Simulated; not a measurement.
# Ca: substituted relatives, part 2 of 2

Aim: put other elements on the sites of Ca (Ca → Sr; Ca → Ni), relax each crystal within the symmetry of the start, and see how size, gap and stability follow.

DFT PBE, scalar-relativistic, plane waves, PAW.

**8. A loose first relaxation (Ni)**

Contents of input.yaml:

```yaml
crystal:
  lattice:
    - [3.0711598403, 0.0, 0.0]
    - [-1.5355799201, 2.6597024408, 0.0]
    - [0.0, 0.0, 10.0807394201]
  atoms:
    - { symbol: Ni, position: [0.0, 0.0, 0.0], spin: 0.92 }
    - { symbol: Ni, position: [0.3333333333, 0.6666666667, 0.25], spin: 0.88 }
    - { symbol: Ni, position: [0.0, 0.0, 0.5], spin: 0.92 }
    - { symbol: Ni, position: [0.6666666667, 0.3333333333, 0.75], spin: 0.88 }
basis:
  ecutwfc: 420
kpoints:
  mp_grid: { grid: [9, 9, 2] }
hamiltonian:
  xc: pbe
scf:
  occupations: { method: gaussian, width: 0.1 }
output:
  forces: true
  stress: true
  eigenvalues: true
  populations: true
magnetization:
  spin_polarized: true
relax:
  adjacent_minimum: "off"
  f_tol: 0.05
  max_steps: 60
  cell: { stress_tol: 0.5 }
```

Launch:

```sh
> dft run input.yaml --threads 1 --pin off --max-ram 2560MiB --backend cpu --events-out ev --progress --plain --runs-dir out
```

Standard output:

```text
Warning: RAYON_NUM_THREADS=1 ignored (pool sized by the plan → 1); use --threads N
Engine: dft, x86_64-unknown-linux-gnu
Pseudopotentials: kind: paw
Pseudopotential: Ni, paw, valence charge 18, recommended cutoff 420 eV (normal), Ni.paw
Functional definition: PBE
  parameter kappa = 0.804
  parameter beta = 0.06672455060314922
  exchange = pbe_x(kappa = kappa, mu = beta*pi^2/3)
  correlation = pbe_c(beta = beta)
Crystal: 4 atoms, lattice volume = 82.343 Å³
Basis set: ecut = 420 eV, 1605 PW (Γ), exchange–correlation on 48×48×144 points (8 copies of the dense FFT grid, shifted against one another)
Bands: 46, of which v1, the nominal top of the filled ones, is band 36 counted from 1 (35 counted from 0)
Symmetry: 24 space group operations
Space group: P63/mmc (ITA 194), of the structure as read, at distance tolerance 4.4e-5 Å
Magnetic group: BNS 194.263 (UNI 1493), of the structure as read, at distance tolerance 4.4e-5 Å
k-points: 24 of 162
Non-local potential: Ni, projectors of the file, l = 0: 3, l = 1: 2, l = 2: 3, l = 3: 1
PAW form: soft (Blöchl's): semilocal exchange-correlation on the pseudo side does not see the compensation charge
PAW one-centre angular grid: Ni, 590 points (default); XC on 64 Gauss nodes
Initial density: superposition of atomic densities (chi_scale 0.1, normalization cell)
Starting moments: Σ|m| = 3.6 μB on 4 of 4 sites
Initial wavefunctions: pseudopotential atomic-orbital guess
Functional: x = pbe(κ = 0.804, μ = 0.2195149727645171), c = pbe(β = 0.06672455060314922)
iter 1 solved again at ethr=2.77e-3 eV; its pass at ethr=3.10e-3 eV (dr2=1.99e0 eV) is discarded
SCF iter   1: F=—  HF=-23348.872963 eV  |F-HF|=—  |Δ(HF+E_count)|=         —  Δρ=4.95e-2 (↑4.95e-2 ↓1.78e-2)  dr2=2.00e0  dr2_m=2.20e-1  M=3.666 μB ∫|m|=3.948 μB  β_m=0.30  ethr=2.77e-3  ⟨swp⟩=1.2  Hψ=9877  notcnv=0
Mixer restart at iter 1: flushing history
preconditioner: auto → Kerker (q_TF=auto, 2.668 Å⁻¹)  [metal: Δε(μ)=0.009 eV  Ē_g=5.603 eV  σ=0.100 eV  W_gap=0.05  n_scr=26 (ndim 8)  ℏωp=25.9 eV  f_vac=0.000  D(μ)=18.67/eV (n_scr^D=362)]
spin=Collinear: Kerker preconditioning applied to the charge; magnetization (m = ρ↑ − ρ↓) channel mixes plain (no charge-response kernel on spin).
SCF iter   2: F=—  HF=-23350.773541 eV  |F-HF|=—  |Δ(HF+E_count)|=    1.90e0  Δρ=2.77e-2 (↑2.77e-2 ↓8.47e-3)  dr2=5.60e-1  dr2_m=1.13e-1  M=3.620 μB ∫|m|=3.982 μB  β_m=0.48  ethr=2.77e-3  ⟨swp⟩=2.0  Hψ=3465  notcnv=0
SCF iter   3: F=—  HF=-23352.534530 eV  |F-HF|=—  |Δ(HF+E_count)|=    1.76e0  Δρ=1.84e-2 (↑1.84e-2 ↓1.63e-2)  dr2=7.11e-1  dr2_m=7.42e-3  M=3.439 μB ∫|m|=3.937 μB  β_m=0.52  ethr=7.78e-4  ⟨swp⟩=2.3  Hψ=3294  notcnv=0  defer=78
SCF iter   4: F=—  HF=-23352.923974 eV  |F-HF|=—  |Δ(HF+E_count)|=   3.89e-1  Δρ=7.27e-3 (↑4.60e-3 ↓7.27e-3)  dr2=6.01e-2  dr2_m=1.55e-2  M=3.296 μB ∫|m|=3.920 μB  β_m=0.76  ethr=7.78e-4  ⟨swp⟩=2.1  Hψ=3579  notcnv=0  defer=100
SCF iter   5: F=—  HF=-23352.921406 eV  |F-HF|=—  |Δ(HF+E_count)|=         —  Δρ=2.85e-3 (↑1.92e-3 ↓2.85e-3)  dr2=1.13e-2  dr2_m=9.81e-4  M=3.294 μB ∫|m|=3.894 μB  β_m=0.76  ethr=8.34e-5  ⟨swp⟩=2.2  Hψ=3940  notcnv=0  defer=117
SCF iter   6: F=—  HF=-23352.928304 eV  |F-HF|=—  |Δ(HF+E_count)|=   6.90e-3  Δρ=2.75e-3 (↑1.00e-3 ↓2.75e-3)  dr2=6.40e-3  dr2_m=9.12e-4  M=3.287 μB ∫|m|=3.899 μB  β_m=0.75  ethr=1.57e-5  ⟨swp⟩=2.0  Hψ=3262  notcnv=0  defer=115
SCF iter   7: F=—  HF=-23352.928761 eV  |F-HF|=—  |Δ(HF+E_count)|=   4.57e-4  Δρ=1.95e-3 (↑6.46e-4 ↓1.95e-3)  dr2=2.72e-3  dr2_m=4.84e-4  M=3.285 μB ∫|m|=3.900 μB  β_m=0.79  ethr=8.88e-6  ⟨swp⟩=2.0  Hψ=3194  notcnv=0  defer=114
SCF iter   8: F=—  HF=-23352.929438 eV  |F-HF|=—  |Δ(HF+E_count)|=   6.77e-4  Δρ=1.36e-3 (↑4.15e-4 ↓1.36e-3)  dr2=1.42e-3  dr2_m=2.04e-4  M=3.286 μB ∫|m|=3.906 μB  β_m=0.89  ethr=3.78e-6  ⟨swp⟩=2.3  Hψ=2935  notcnv=0  defer=114
SCF iter   9: F=—  HF=-23352.929549 eV  |F-HF|=—  |Δ(HF+E_count)|=   1.11e-4  Δρ=4.33e-4 (↑2.58e-4 ↓4.33e-4)  dr2=1.15e-4  dr2_m=4.30e-5  M=3.284 μB ∫|m|=3.907 μB  β_m=0.95  ethr=1.97e-6  ⟨swp⟩=2.3  Hψ=3147  notcnv=0  defer=114
SCF iter  10: F=—  HF=-23352.929660 eV  |F-HF|=—  |Δ(HF+E_count)|=   1.11e-4  Δρ=9.67e-4 (↑5.94e-4 ↓9.67e-4)  dr2=1.28e-3  dr2_m=6.42e-5  M=3.281 μB ∫|m|=3.901 μB  β_m=0.95  ethr=1.60e-7  ⟨swp⟩=2.0  Hψ=4012  notcnv=0  defer=117
SCF iter  11: F=—  HF=-23352.929625 eV  |F-HF|=—  |Δ(HF+E_count)|=   3.45e-5  Δρ=7.80e-4 (↑2.23e-4 ↓7.80e-4)  dr2=5.00e-4  dr2_m=8.90e-5  M=3.280 μB ∫|m|=3.902 μB  β_m=0.97  ethr=1.60e-7  ⟨swp⟩=2.1  Hψ=4035  notcnv=0  defer=114
SCF iter  12: F=—  HF=-23352.929789 eV  |F-HF|=—  |Δ(HF+E_count)|=   1.63e-4  Δρ=7.92e-4 (↑2.91e-4 ↓7.92e-4)  dr2=6.22e-4  dr2_m=6.21e-5  M=3.283 μB ∫|m|=3.905 μB  β_m=0.99  ethr=1.60e-7  ⟨swp⟩=1.0  Hψ=2280  notcnv=0  defer=114
SCF iter  13: F=—  HF=-23352.929728 eV  |F-HF|=—  |Δ(HF+E_count)|=   6.09e-5  Δρ=1.83e-4 (↑1.80e-5 ↓1.83e-4)  dr2=1.93e-5  dr2_m=7.39e-6  M=3.281 μB ∫|m|=3.903 μB  β_m=0.88  ethr=1.60e-7  ⟨swp⟩=2.0  Hψ=3711  notcnv=0  defer=114
SCF iter  14: F=—  HF=-23352.929725 eV  |F-HF|=—  |Δ(HF+E_count)|=   2.50e-6  Δρ=7.18e-5 (↑7.18e-5 ↓5.66e-5)  dr2=5.66e-6  dr2_m=9.63e-7  M=3.281 μB ∫|m|=3.902 μB  β_m=0.78  ethr=2.69e-8  ⟨swp⟩=2.0  Hψ=3877  notcnv=0  defer=114
SCF iter  15: F=—  HF=-23352.929728 eV  |F-HF|=—  |Δ(HF+E_count)|=   2.82e-6  Δρ=5.30e-5 (↑6.65e-6 ↓5.30e-5)  dr2=1.60e-6  dr2_m=4.89e-7  M=3.281 μB ∫|m|=3.903 μB  β_m=0.76  ethr=7.86e-9  ⟨swp⟩=2.0  Hψ=3954  notcnv=0  defer=114
SCF iter  16: F=—  HF=-23352.929728 eV  |F-HF|=—  |Δ(HF+E_count)|=   6.54e-8  Δρ=2.51e-5 (↑6.25e-6 ↓2.51e-5)  dr2=2.24e-7  dr2_m=1.75e-7  M=3.281 μB ∫|m|=3.903 μB  β_m=0.88  ethr=2.22e-9  ⟨swp⟩=2.3  Hψ=3033  notcnv=0  defer=114
SCF iter  17: F=—  HF=-23352.929728 eV  |F-HF|=—  |Δ(HF+E_count)|=   7.20e-8  Δρ=1.05e-5 (↑2.61e-6 ↓1.05e-5)  dr2=4.50e-8  dr2_m=2.96e-8  M=3.281 μB ∫|m|=3.903 μB  β_m=0.94  ethr=3.11e-10  ⟨swp⟩=2.1  Hψ=3057  notcnv=0  defer=114
SCF iter  18: F=—  HF=-23352.929728 eV  |F-HF|=—  |Δ(HF+E_count)|=   1.98e-8  Δρ=1.29e-6 (↑1.29e-6 ↓1.02e-6)  dr2=1.30e-9  dr2_m=5.60e-10  M=3.281 μB ∫|m|=3.903 μB  β_m=0.91  ethr=6.25e-11  ⟨swp⟩=2.0  Hψ=3698  notcnv=0  defer=114
SCF iter  19: F=-23352.929728 eV  HF=-23352.929728 eV  |F-HF|=4.11e-8  |Δ(HF+E_count)|=   1.57e-9  Δρ=6.71e-6 (↑4.80e-7 ↓6.71e-6)  dr2=4.42e-8  dr2_m=7.42e-9  M=3.281 μB ∫|m|=3.903 μB  ethr=1.80e-12  ⟨swp⟩=6.4  Hψ=8299  notcnv=0
SCF 1 converged in 19 iterations: F = -23352.929728 eV  dr2 = 4.42e-8
relax step   1: F+E_penalty+E_count = -23352.92972803 eV  Δ(F+E_penalty+E_count) = +0.000e0 eV  max|allowed force component| = 1.041e-17 eV/Å  Δτ_max = 0.0000 Å  P = -25.623 GPa  Ω = 82.343 Å³  (19 SCF iters, dr2 threshold 1.00e-7 eV, accepted)
[... from here on, the SCF cycles and remarks between the steps are left out ...]
relax step   2: F+E_penalty+E_count = -23354.87143414 eV  Δ(F+E_penalty+E_count) = -1.942e0 eV  max|allowed force component| = 4.626e-18 eV/Å  Δτ_max = 0.0000 Å  P = -28.602 GPa  Ω = 70.937 Å³  energy of the carried Pulay correction = +2.516e-3 eV  (11 SCF iters, dr2 threshold 4.00e-7 eV, accepted)
relax step   3: F+E_penalty+E_count = -23356.72613030 eV  Δ(F+E_penalty+E_count) = -1.855e0 eV  max|allowed force component| = 1.185e-17 eV/Å  Δτ_max = 0.0000 Å  P = -28.531 GPa  Ω = 60.686 Å³  energy of the carried Pulay correction = +5.121e-3 eV  (11 SCF iters, dr2 threshold 4.00e-7 eV, accepted)
relax step   4: F+E_penalty+E_count = -23358.19734565 eV  Δ(F+E_penalty+E_count) = -1.471e0 eV  max|allowed force component| = 1.156e-17 eV/Å  Δτ_max = 0.0000 Å  P = -21.544 GPa  Ω = 51.610 Å³  energy of the carried Pulay correction = +7.760e-3 eV  (13 SCF iters, dr2 threshold 4.00e-7 eV, accepted)
relax step   5: F+E_penalty+E_count = -23358.83937304 eV  Δ(F+E_penalty+E_count) = -6.420e-1 eV  max|allowed force component| = 2.313e-17 eV/Å  Δτ_max = 0.0000 Å  P = +1.569 GPa  Ω = 43.270 Å³  energy of the carried Pulay correction = +1.051e-2 eV  (12 SCF iters, dr2 threshold 4.00e-7 eV, accepted)
relax step   6: F+E_penalty+E_count = -23358.84126100 eV  Δ(F+E_penalty+E_count) = -1.888e-3 eV  max|allowed force component| = 2.776e-17 eV/Å  Δτ_max = 0.0000 Å  P = -0.480 GPa  Ω = 43.718 Å³  energy of the carried Pulay correction = +1.036e-2 eV  (11 SCF iters, dr2 threshold 4.00e-7 eV, accepted)
relax step   7: F+E_penalty+E_count = -23358.84178596 eV  Δ(F+E_penalty+E_count) = -5.250e-4 eV  max|allowed force component| = 2.082e-17 eV/Å  Δτ_max = 0.0000 Å  P = -0.092 GPa  Ω = 43.629 Å³  energy of the carried Pulay correction = +1.039e-2 eV  (7 SCF iters, dr2 threshold 4.00e-7 eV, accepted)
relax step   8: F+E_penalty+E_count = -23358.83256857 eV  Δ(F+E_penalty+E_count) = +9.217e-3 eV  max|allowed force component| = 8.674e-18 eV/Å  Δτ_max = 0.0000 Å  P = -0.088 GPa  Ω = 43.629 Å³  stress off target by 1.24e-1 GPa  SCF on the basis re-selected at this cell (its energy is not comparable with the rows above)  (10 SCF iters)
basis re-selected at this cell: Δ(F+E_penalty+E_count) = +9.217e-3 eV, ΔP = +0.004 GPa vs the last step (what re-selecting the basis moved, of the pressure what is left beyond the Pulay correction that the steps carried, after the strain that the cell walked since its last selection, with what the two solves' SCF thresholds leave and, on support functions, any second-order correction that the steps lacked; it is no measure of the basis error at this ecutwfc). The dense FFT grid was sized anew with the basis: this SCF ran on 18×18×60 points, the steps before it on 24×24×72, so part of this shift can come from that change (see relax.cell in the input reference). This SCF's stress stands 1.24e-1 GPa from its target on what of the cell is left free (relax.cell.stress_tol is 5.00e-1 GPa) and its largest allowed force component is 8.67e-18 eV/Å (relax.f_tol is 5.00e-2 eV/Å): within both
SCF converged after 10 iterations
Magnetization: 2.5331 μB (37.2666 up, 34.7334 down)
Absolute magnetization: 2.8832 μB (∫|ρ↑−ρ↓|, with the PAW one-centre terms)
Spin contamination: 0.0261 ħ² per cell (⟨S²⟩ above its minimum at these occupations)
Per-site moments (μB) at R_I (Å): [(0.6631046926047193, 1.0230021682593902), (0.6780220758016694, 1.0230021682593902), (0.6631046926047194, 1.0230021682593902), (0.6780220758016697, 1.0230021682593902)]
Free energy (F): -23358.832569 eV
Harris-Foulkes:  -23358.832569 eV  (|F-HF|=1.74e-9)
Internal energy: -23358.796930 eV  (E = F + TS)
E sigma→0 (E₀):  -23358.814749 eV
Entropy (-TS):   -0.035638 eV (-8.910 meV/atom)
Fermi energy:    18.126296 eV
--- Per-component energies (eV) ---
  E_band       = -1140.940024
  E_kinetic    = 1128.168698
  E_local      = -13765.315805  (includes V_loc(G=0)·N_el)
  E_nonlocal   = 2542.211955
  E_hartree    = 5745.667965
  E_xc         = -339.107209
  E_vxc        = -437.272704  (∫ρ·V_xc dr)
  E_paw        = -6518.499686  (= ΣΔE_a)
  E_vpaw       = -2100.063298  (= ΣTr[D̂ρ^β])
  E_aug_tail   = 0.002061  (compensation charges beyond the density's cutoff)
  E_ewald      = -12151.924909
  E_smearing   = -0.035638  (= −TS)
  E_closure    = 0.000000  (closes the sum)
  Σ components = -23358.832569   (vs F -23358.832569, Δ=0.00e0)
--- Forces (eV/Å), atoms counted from 1 ---
  atom   1  Ni    -0.00000000    -0.00000000    -0.00000000
  atom   2  Ni     0.00000000     0.00000000    -0.00000000
  atom   3  Ni     0.00000000    -0.00000000     0.00000000
  atom   4  Ni     0.00000000     0.00000000     0.00000000
  max |Σ_I F_I| component: 1.16e-17 eV/Å
--- Stress (GPa, compression-positive) ---
       -0.124060      -0.000000      -0.000000
       -0.000000      -0.124060      -0.000000
       -0.000000      -0.000000      -0.015913
  P = ⅓ Tr σ = -0.0880 GPa (-0.880 kbar)
--- Band table (eV; the first three rows and the last of 48) ---
  k-point 0 ↑: bands = ["-85.5458", "-85.5362", "-85.5201", "-85.5104", "-46.0100", "-45.9263", "-45.8805", "-45.8334", "-45.8334", "-45.8189", "-45.8189", "-45.8186", "-45.8186", "-45.8041", "-45.8041", "-45.7957", "9.0149", "11.2084", "11.2191", "13.2253", "15.2965", "15.3679", "15.6334", "15.6866", "15.6866", "15.7058", "15.7058", "15.9082", "15.9082", "15.9239", "15.9239", "16.6634", "16.6634", "16.9237", "16.9237", "17.1303", "17.1303", "17.4518", "17.4518", "17.6160", "23.5484", "32.1214", "32.1358", "40.4266", "41.0207", "41.8345"]
[... 3 lines left out ...]
--- Relaxed structure (7 steps of the walk, 7 accepted, 1 SCFs on fresh bases) ---
  F+E_penalty+E_count = -23358.83256857 eV   max|allowed force component| = 8.674e-18 eV/Å   (the final SCF, on the basis selected at the relaxed cell)
  cell:  # Å, volume = 43.6293 Å³
    - [2.4800052563864003, -2.3310865961403346e-11, 0.0]
    - [-1.240002628173012, 2.147747553561218, 0.0]
    - [0.0, 0.0, 8.191107016208662]
  atoms:
    - { symbol: Ni, position: [-1.2675703134561908e-35, -4.912289313844686e-35, 9.552231683668452e-36] }
    - { symbol: Ni, position: [0.3333333333333333, 0.6666666666666666, 0.25000000000000006] }
    - { symbol: Ni, position: [5.106374111161271e-36, 2.4042874760648263e-35, 0.5000000000000001] }
    - { symbol: Ni, position: [0.6666666666666667, 0.33333333333333337, 0.7500000000000001] }
--- Löwdin populations: 4 sites ---
  site symbol       q [e]    m [muB]
     0     Ni     17.7809     0.6543
     1     Ni     17.7767     0.6698
     2     Ni     17.7809     0.6543
     3     Ni     17.7767     0.6698
  spilling = 0.012287 (of n_electrons = 72.000000)
```

Wall time 59 s (1 thread of Intel Xeon 6975P-C (Granite Rapids), shared host); peak memory 0.53 GiB.

The steps of the relaxation:

```
step  E - E(step 1) (eV/cell)  largest force component (eV/Å)  pressure (GPa)  volume (Å³)
   1                   0.0000                          0.0000          -25.62        82.34
   2                  -1.9417                          0.0000          -28.60        70.94
   3                  -3.7964                          0.0000          -28.53        60.69
   4                  -5.2676                          0.0000          -21.54        51.61
   5                  -5.9096                          0.0000            1.57        43.27
   6                  -5.9115                          0.0000           -0.48        43.72
   7                  -5.9121                          0.0000           -0.09        43.63
   8                  -5.9028                          0.0000           -0.09        43.63
```

Step 1 is the start. Step 8 repeats the geometry before it on a plane-wave basis chosen anew for that cell, so its energy need not be comparable with the rows above.

|  | before | after | change |
| --- | --- | --- | --- |
| a (Å) | 3.071 | 2.480 | -19.2 % |
| b (Å) | 3.071 | 2.480 | -19.2 % |
| c (Å) | 10.081 | 8.191 | -18.7 % |
| volume (Å³/atom) | 20.59 | 10.91 | -47.0 % |
| shortest distance (Å) | 3.071 | 2.480 | -19.2 % |
| space group (0.01 Å) | P6_3/mmc | P6_3/mmc | same |

The run keeps the 24 symmetry operations of the start, so it could not have lowered the symmetry.

Site by site:

```
atom  moment in the atom's sphere (μB)  Löwdin electrons
 Ni1                              0.66             17.78
 Ni2                              0.68             17.78
 Ni3                              0.66             17.78
 Ni4                              0.68             17.78
```

The Löwdin counts miss 0.88 of the 72 electrons, which the atomic orbitals do not span, so they are no charges.

**9. Full relaxation (Ni)**

Contents of input.yaml:

```yaml
crystal:
  lattice:
    - [2.4800052564, 0.0, 0.0]
    - [-1.2400026282, 2.1477475536, 0.0]
    - [0.0, 0.0, 8.1911070162]
  atoms:
    - { symbol: Ni, position: [0.0, 0.0, 0.0], spin: 0.73 }
    - { symbol: Ni, position: [0.3333333333, 0.6666666667, 0.25], spin: 0.75 }
    - { symbol: Ni, position: [0.0, 0.0, 0.5], spin: 0.73 }
    - { symbol: Ni, position: [0.6666666667, 0.3333333333, 0.75], spin: 0.75 }
basis:
  ecutwfc: 420
kpoints:
  mp_grid: { grid: [21, 21, 6] }
hamiltonian:
  xc: pbe
scf:
  occupations: { method: gaussian, width: 0.1 }
output:
  forces: true
  stress: true
  eigenvalues: true
  populations: true
magnetization:
  spin_polarized: true
relax:
  adjacent_minimum: "off"
  f_tol: 0.01
  max_steps: 60
  cell: { stress_tol: 0.1 }
```

Launch:

```sh
> dft run input.yaml --threads 1 --pin off --max-ram 2560MiB --backend cpu --events-out ev --progress --plain --runs-dir out
```

Standard output, cut to the lines that bear on the results:

```text
Warning: RAYON_NUM_THREADS=1 ignored (pool sized by the plan → 1); use --threads N
[...]
[... 3 set-up lines as earlier in the session ...]
[...]
Crystal: 4 atoms, lattice volume = 43.629 Å³
Basis set: ecut = 420 eV, 825 PW (Γ), exchange–correlation on 36×36×120 points (8 copies of the dense FFT grid, shifted against one another)
Bands: 45, of which v1, the nominal top of the filled ones, is band 36 counted from 1 (35 counted from 0)
[... 1 set-up line as earlier in the session ...]
Space group: P63/mmc (ITA 194), of the structure as read, at distance tolerance 3.5e-5 Å
Magnetic group: BNS 194.263 (UNI 1493), of the structure as read, at distance tolerance 3.5e-5 Å
k-points: 192 of 2646
[...]
Starting moments: Σ|m| = 2.96 μB on 4 of 4 sites
[...]
  P = ⅓ Tr σ = -0.0158 GPa (-0.158 kbar)
--- Band table (eV; the first three rows and the last of 384) ---
[...]
--- Relaxed structure (3 steps of the walk, 3 accepted, 1 SCFs on fresh bases) ---
  F+E_penalty+E_count = -23358.85133875 eV   max|allowed force component| = 4.626e-17 eV/Å   (the final SCF, on the basis selected at the relaxed cell)
  cell:  # Å, volume = 43.6332 Å³
    - [2.486289777091657, 0.0, 0.0]
    - [-1.2431448885458285, 2.153190108130924, 0.0]
    - [0.0, 0.0, 8.15048359503604]
  atoms:
    - { symbol: Ni, position: [-1.3930132259882732e-34, 4.4164667921150245e-35, -6.796567587853403e-36] }
    - { symbol: Ni, position: [0.33333333333333326, 0.6666666666666666, 0.25] }
    - { symbol: Ni, position: [-1.3339518973190527e-34, 2.9686363037547787e-35, 0.5] }
    - { symbol: Ni, position: [0.6666666666666667, 0.33333333333333326, 0.75] }
--- Löwdin populations: 4 sites ---
  site symbol       q [e]    m [muB]
     0     Ni     17.7831     0.6695
     1     Ni     17.7790     0.6830
     2     Ni     17.7831     0.6695
     3     Ni     17.7790     0.6830
  spilling = 0.012164 (of n_electrons = 72.000000)
```

Wall time 1.8 min (1 thread of Intel Xeon 6975P-C (Granite Rapids), shared host); peak memory 0.84 GiB.

Step by step:

```csv
step,energy from step 1 (eV/cell),largest force component (eV/Å),pressure (GPa),volume (Å³)
1,0.0000,0.0000,0.01,43.63
2,-0.0008,0.0000,0.02,43.63
3,-0.0013,0.0000,-0.02,43.63
4,-0.0013,0.0000,-0.02,43.63
```

Step 1 is the start. Step 4 repeats the geometry before it on a plane-wave basis chosen anew for that cell, so its energy need not be comparable with the rows above.

|  | before | after | change |
| --- | --- | --- | --- |
| a (Å) | 2.480 | 2.486 | +0.3 % |
| b (Å) | 2.480 | 2.486 | +0.3 % |
| c (Å) | 8.191 | 8.150 | -0.5 % |
| volume (Å³/atom) | 10.91 | 10.91 | 0.0 % |
| shortest distance (Å) | 2.480 | 2.486 | +0.3 % |
| space group (0.01 Å) | P6_3/mmc | P6_3/mmc | same |

Forces and stress were held to the start's 24 operations: a distortion of lower symmetry was not tested.

By site:

```
atom  moment in the atom's sphere (μB)  Löwdin electrons
 Ni1                              0.68             17.78
 Ni2                              0.69             17.78
 Ni3                              0.68             17.78
 Ni4                              0.69             17.78
```

The Löwdin counts miss 0.88 of the 72 electrons, which the atomic orbitals do not span, so they are no charges.

**10. The crystals compared**

```
   swap  formula  volume (Å³/atom)  a (Å)  b (Å)   c (Å)  gap (eV)     space group  moment (μB/cell)
   none       Ca             42.23  3.902  3.902  12.809     metal  P6_3/mmc (194)              0.00
Ca → Sr       Sr             54.95  4.262  4.262  13.970     metal  P6_3/mmc (194)              0.00
Ca → Ni       Ni             10.91  2.486  2.486   8.150     metal  P6_3/mmc (194)              2.58
```

Lengths are those of the computed cell.

**11. Summary of results**

The summary covers parts 1 to 2.

```
                                                                                                                                    quantity                            value
                                                                                                                                Ca → Sr (Sr)  54.95 Å³/atom, gap none (metal)
                                                                                                                                Ca → Ni (Ni)  10.91 Å³/atom, gap none (metal)
step 5, run with basis.precision f64, occupations.method tetrahedron_uncorrected, eigensolver.kind davidson, width left out (against step 4)                    +2.1 meV/atom
```

**Reading.** Per atom and against the relaxed parent, Sr is the largest of the new crystals (+30.1 %) and Ni the smallest (-74.2 %). Some of these crystals carry a moment and others none. All of them are metals at this level.
